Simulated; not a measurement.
# InSe: response to strain, part 2 of 2

Aim: deform InSe (equal xy, yz and zx engineering shear strains of -2 %) and compute stress, forces and field gradients with LAPW, PAW and all-electron datasets made for the crystal.

DFT PBEsol; a database cell (COD). «Crystal datasets» are all-electron PAW datasets made for this crystal. The steps go on from the part before.

### Step 5. All-electron PAW on datasets made for the crystal

A COD entry behind a cell of this session may itself be a prediction, so a difference from it is no test against experiment.

The input, input.yaml:

```yaml
crystal:
  lattice:
    - [1.9052859469, 1.05153364, 8.2851230001]
    - [-2.0947133537, 1.091533633, 8.3251229931]
    - [-0.0600726933, -2.392567373, 8.3397640067]
  atoms:
    - { symbol: In, position: [0.0, 0.0, 0.0] }
    - { symbol: In, position: [0.1122, 0.1122, 0.1122] }
    - { symbol: Se, position: [0.6155, 0.6155, 0.6155] }
    - { symbol: Se, position: [0.83, 0.83, 0.83] }
kpoints:
  mp_grid: { grid: [7, 7, 7] }
scf:
  occupations: { method: fermi_dirac, width: 0.01 }
hamiltonian:
  xc: pbesol
  pseudopotentials: { kind: all_electron, datasets: crystal }
output:
  forces: true
  stress: true
  eigenvalues: true
  efg: { contact_densities: true }
```

Launch:

```console
dft run input.yaml --threads 1 --pin off --max-ram 6144MiB --backend cpu --events-out ev --progress --plain --runs-dir out
```

The log of the run:

```text
basis.fft_grid_basis auto: the FFT boxes are laid along the combinations [[1, 0, -1], [-1, 1, 0], [1, 0, 0]] of the cell's own vectors, 3.966, 4.000 and 8.566 Å long. The dense box has 24×24×45 points. Along the cell's own vectors, as sized, it would have 45×45×45, 3.52 times as many. basis.fft_grid_basis: typed keeps the cell's own vectors: state it where this run's energies or levels are differenced outside the engine with another run's, or held beside a run that keeps those vectors.
hamiltonian.pseudopotentials.datasets: crystal makes datasets for this crystal and solves the spheres of its atoms anew in each pass: cutoff 240.0 eV, the density's 960.0 eV; for an error of 0.50 meV an atom under PBE, 2.0 meV for the cell; an energy difference from a run of another recipe may be off by several times the error for the cell, under r2SCAN by more, where some 0.1 meV an atom stays at smaller errors; Se in spheres of 1.212 Å, 6 of its electrons in bands, 10 on its site; In in spheres of 1.376 Å, 13 of its electrons in bands, 8 on its site; only band paths and densities of states list, in semicore columns, the levels of the semicore shells that are solved separately: 3d of Se, 4s of In, 4p of In
In: output.efg is read without spin–orbit coupling, which moves field gradients at and beside such atoms by some per cent and up to a factor of two; PAW files take it under magnetization.noncollinear and magnetization.spin_orbit
Engine: dft
Pseudopotentials: kind: all_electron
Pseudopotential: In, paw, valence charge 21, recommended cutoff 240 eV (normal), Koelling and Harmon's equation, gaussian nucleus
Pseudopotential: Se, paw, valence charge 16, recommended cutoff 240 eV (normal), Koelling and Harmon's equation, gaussian nucleus
Functional definition: PBEsol
  exchange = pbesol_x
  correlation = pbesol_c
Crystal: 4 atoms, lattice volume = 115.204 Å³
Basis set: ecut = 240 eV, 949 PW (Γ), FFT grids on a1−a3, −a1+a2, a1, exchange–correlation on 48×48×90 points (8 copies of the dense FFT grid, shifted against one another)
Bands: 23, of which v1, the nominal top of the filled ones, is band 19 counted from 1 (18 counted from 0)
Symmetry: 1 space group operations
Space group: P1 (ITA 1), of the structure as read, at distance tolerance 4.9e-5 Å
k-points: 172 of 343 (time reversal used)
Non-local potential: In, projectors of the file, l = 0: 1, l = 1: 1, l = 2: 2
Non-local potential: Se, projectors of the file, l = 0: 1, l = 1: 1
PAW form: soft (Blöchl's): semilocal exchange-correlation on the pseudo side does not see the compensation charge
PAW one-centre angular grid: In, 590 points (default); XC on its mesh's 1869 points in the sphere
PAW one-centre angular grid: Se, 110 points (default); XC on its mesh's 1861 points in the sphere
Initial density: superposition of atomic densities (neutral atoms: chi_scale 0, normalization atom)
Initial wavefunctions: pseudopotential atomic-orbital guess
Functional: x = pbesol(κ = 0.804, μ = 0.12345679012345678), c = pbesol(β = 0.046)
iter 1 solved again at ethr=4.54e-3 eV; its pass at ethr=1.00e-1 eV (dr2=1.72e0 eV) is discarded
SCF iter   1: F=—  HF=-452111.038808 eV  |F-HF|=—  |Δ(HF+E_count)|=         —  Δρ=2.73e-2  dr2=1.70e0  ethr=4.54e-3  ⟨swp⟩=3.3  Hψ=19842  notcnv=0
preconditioner: auto → Resta (q_TF=auto, 2.268 Å⁻¹)  ε∞=3.8  [insulator: Δε(μ)=0.787 eV  Ē_g=12.793 eV  σ=0.010 eV  W_gap=1.00  n_scr=30 (ndim 8)  ℏωp=21.3 eV  f_vac=0.004  D(μ)=0.00/eV (n_scr^D=0)  ε∞_Penn≈3.8]
SCF iter   2: F=—  HF=-452110.695588 eV  |F-HF|=—  |Δ(HF+E_count)|=   3.43e-1  Δρ=1.34e-2  dr2=2.44e-1  ethr=4.47e-3  ⟨swp⟩=3.1  Hψ=9185  notcnv=0  defer=8
SCF iter   3: F=—  HF=-452110.648962 eV  |F-HF|=—  |Δ(HF+E_count)|=   4.66e-2  Δρ=5.03e-3  dr2=3.48e-2  ethr=6.41e-4  ⟨swp⟩=3.1  Hψ=9742  notcnv=0  defer=34
iter 4 solved again at ethr=5.43e-6 eV; its pass at ethr=9.17e-5 eV (dr2=2.06e-3 eV) is discarded
SCF iter   4: F=—  HF=-452110.648907 eV  |F-HF|=—  |Δ(HF+E_count)|=   5.54e-5  Δρ=1.27e-3  dr2=2.10e-3  ethr=5.43e-6  ⟨swp⟩=2.7  Hψ=19047  notcnv=0  defer=104
SCF iter   5: F=—  HF=-452110.649382 eV  |F-HF|=—  |Δ(HF+E_count)|=   4.75e-4  Δρ=5.36e-4  dr2=4.29e-4  ethr=5.43e-6  ⟨swp⟩=3.5  Hψ=8515  notcnv=0  defer=84
SCF iter   6: F=—  HF=-452110.649749 eV  |F-HF|=—  |Δ(HF+E_count)|=   3.67e-4  Δρ=1.98e-4  dr2=6.58e-5  ethr=1.13e-6  ⟨swp⟩=3.2  Hψ=10058  notcnv=0  defer=38
SCF iter   7: F=—  HF=-452110.649747 eV  |F-HF|=—  |Δ(HF+E_count)|=   2.08e-6  Δρ=6.31e-5  dr2=5.08e-6  ethr=1.73e-7  ⟨swp⟩=3.1  Hψ=10703  notcnv=0  defer=25
SCF iter   8: F=—  HF=-452110.649746 eV  |F-HF|=—  |Δ(HF+E_count)|=   9.63e-7  Δρ=2.47e-5  dr2=1.32e-6  ethr=1.34e-8  ⟨swp⟩=3.2  Hψ=10254  notcnv=0  defer=26
SCF iter   9: F=—  HF=-452110.649748 eV  |F-HF|=—  |Δ(HF+E_count)|=   2.05e-6  Δρ=9.39e-6  dr2=1.46e-7  ethr=3.47e-9  ⟨swp⟩=3.1  Hψ=9658  notcnv=0  defer=12
SCF iter  10: F=-452110.649748 eV  HF=-452110.649748 eV  |F-HF|=5.94e-9  |Δ(HF+E_count)|=   1.30e-7  Δρ=2.06e-6  dr2=6.57e-9  ethr=3.83e-10  ⟨swp⟩=3.1  Hψ=8449  notcnv=0  defer=10
SCF 1 converged in 10 iterations: F = -452110.649746 eV  dr2 = 6.57e-9
  Residual-converged pass: ⟨swp⟩=3.2  Hψ=10133  notcnv=0  max |occ|·‖R‖ = 6.6e-6 eV (tolerance 6.7e-6 eV)  dr2=6.83e-9  dr2_onsite=2.34e-9  max |Δocc| = 6.6e-20
SCF converged after 10 iterations
Free energy (F): -452110.649746 eV
Harris-Foulkes:  -452110.649746 eV  (|F-HF|=5.94e-9)
Internal energy: -452110.649746 eV  (E = F + TS)
E sigma→0 (E₀):  -452110.649746 eV
Past the cutoff: the bands carry plane waves up to 1.75 times it, of which those up to 1.5 times it add -0.000306 eV an atom, each by itself; the spheres take 0.000483 eV an atom off the energy for waves past 1.75 times it
By the cutoff:   a pressure is off by up to 0.008 GPa (1.2 times the spheres' own share and the shells' term, over an atom's volume, and 0.004 GPa: a bound that held against runs at twice the plane waves)
Past the cutoffs: a stress includes 0.0021 GPa for waves and charges beyond them, in addition to the slope of what the spheres take
In the spheres:  the bands' charges fall short by 1.1e-6 e at most (sound up to 1e-3), those of shells solved beside the bands by 4.9e-8 e (sound up to 5e-4)
Fermi energy:    9.293408 eV
--- Per-component energies (eV) ---
  The terms above E_closure are by the made datasets' own strengths, without shells solved beside the bands.
--- Forces (eV/Å), atoms counted from 1 ---
  atom   1  In     0.01650919     0.11626000     0.15549076
  atom   2  In    -0.21771351    -0.11927115    -0.17211609
  atom   3  Se    -0.04625072    -0.15096257    -0.01081453
  atom   4  Se     0.24745663     0.15397397     0.02744137
  max |Σ_I F_I| component: 1.59e-6 eV/Å
--- Stress (GPa, compression-positive) ---
        0.551129       0.717154       0.792642
        0.717154       0.495050       0.761605
        0.792642       0.761605      -0.078044
  P = ⅓ Tr σ = 0.3227 GPa (3.227 kbar)
  It holds what live shells' own plane waves past their cutoff add
--- PAW observables at the nuclei: V_zz in 10²¹ V/m², potentials from the cell's mean, atoms counted from 1 ---
  atom   1  In V_zz =   -10.518472   η = 0.2178   by run symmetry: allowed
            electrostatic potential = -7933.967257 V   contact ρ = 1131295.758452 e/Å³
  atom   2  In V_zz =   -10.754567   η = 0.3306   by run symmetry: allowed
            electrostatic potential = -7933.967762 V   contact ρ = 1131295.775816 e/Å³
  atom   3  Se V_zz =    -6.143325   η = 0.2678   by run symmetry: allowed
            electrostatic potential = -4708.238065 V   contact ρ = 262471.934432 e/Å³
  atom   4  Se V_zz =    -6.511554   η = 0.1677   by run symmetry: allowed
            electrostatic potential = -4708.236019 V   contact ρ = 262471.715734 e/Å³
--- Band table (eV; the first three rows and the last of 172) ---
  k-point 0: bands = ["-5.6667", "-5.4818", "-5.4783", "-5.3976", "-5.3957", "-5.3808", "-5.3779", "-5.2132", "-5.2063", "-5.1980", "-4.5264", "-4.0536", "2.6768", "5.6539", "7.4755", "7.7195", "7.7748", "7.8675", "7.9507", "10.8176"]
  k-point 1: bands = ["-5.6741", "-5.5554", "-5.4917", "-5.4694", "-5.3854", "-5.3807", "-5.3683", "-5.2444", "-5.2083", "-5.1358", "-4.2940", "-3.8642", "2.8253", "5.2669", "6.5592", "7.3552", "7.5007", "7.6912", "7.9562", "11.1709"]
  k-point 2: bands = ["-5.7476", "-5.6260", "-5.6009", "-5.4723", "-5.3975", "-5.3489", "-5.3386", "-5.2617", "-5.2112", "-5.0801", "-3.7797", "-3.4337", "3.0195", "4.3141", "5.3078", "7.0314", "7.0900", "7.2413", "7.9670", "10.7869"]
  k-point 171: bands = ["-5.8202", "-5.7190", "-5.5967", "-5.4733", "-5.4091", "-5.3212", "-5.3088", "-5.2731", "-5.2114", "-5.0471", "-3.2390", "-3.0849", "2.6747", "3.5790", "5.6362", "6.5750", "6.6381", "6.8772", "7.3636", "10.3121"]
```

Wall time 50 s (1 thread of Intel Xeon 6975P-C (Granite Rapids), shared host); peak memory 1.7 GiB.

Result: pressure 0.32 GPa; gap on the k mesh 0.65 eV (an odd mesh misses the zone boundary); largest force 0.302 eV/Å; Vzz In1 -10.52 (η = 0.22), In2 -10.75 (η = 0.33), Se3 -6.14 (η = 0.27), Se4 -6.51 (η = 0.17) (10²¹ V/m²).

### Step 6. Side by side

Stress (GPa, compression positive):

```
          method    xx    yy     zz    yz    xz    xy
            LAPW  0.55  0.50  -0.08  0.76  0.79  0.72
             PAW  0.54  0.49  -0.08  0.76  0.79  0.72
crystal datasets  0.55  0.50  -0.08  0.76  0.79  0.72
```

Forces (eV/Å):

```
atom  LAPW x  LAPW y  LAPW z   PAW x   PAW y   PAW z  crystal datasets x  crystal datasets y  crystal datasets z
 In1   0.017   0.116   0.156   0.017   0.116   0.155               0.017               0.116               0.155
 In2  -0.218  -0.119  -0.172  -0.218  -0.119  -0.172              -0.218              -0.119              -0.172
 Se3  -0.046  -0.151  -0.011  -0.046  -0.151  -0.010              -0.046              -0.151              -0.011
 Se4   0.247   0.154   0.027   0.248   0.154   0.026               0.247               0.154               0.027
```

```
          method  pressure (GPa)  gap on the k mesh (eV)  largest force (eV/Å)  Vzz In1 (10²¹ V/m²)  Vzz In2 (10²¹ V/m²)  Vzz Se3 (10²¹ V/m²)  SCF cycles, all passes
            LAPW            0.33                    0.65                 0.302                    –                    –                    –                      10
             PAW            0.31                    0.65                 0.302               -10.50               -10.74                -6.05                       7
crystal datasets            0.32                    0.65                 0.302               -10.52               -10.75                -6.14                      10
```

### Step 7. Summary of results

The summary covers parts 1 to 2.

| quantity | value |
| --- | --- |
| pressure | LAPW 0.33, PAW 0.31, crystal datasets 0.32 GPa |
| largest shear or deviatoric stress (LAPW) | 0.79 GPa |

In words: The largest part of the stress beyond the pressure is 0.79 GPa in size, in the xz component; the atoms are carried along and not relaxed. No run of the undeformed cell stands beside it, so the pressure holds what the given cell had before the change. PAW: stress within 0.01 GPa of LAPW, forces within 1 meV/Å. Crystal datasets: stress within 0.01 GPa of LAPW, forces within 1 meV/Å.
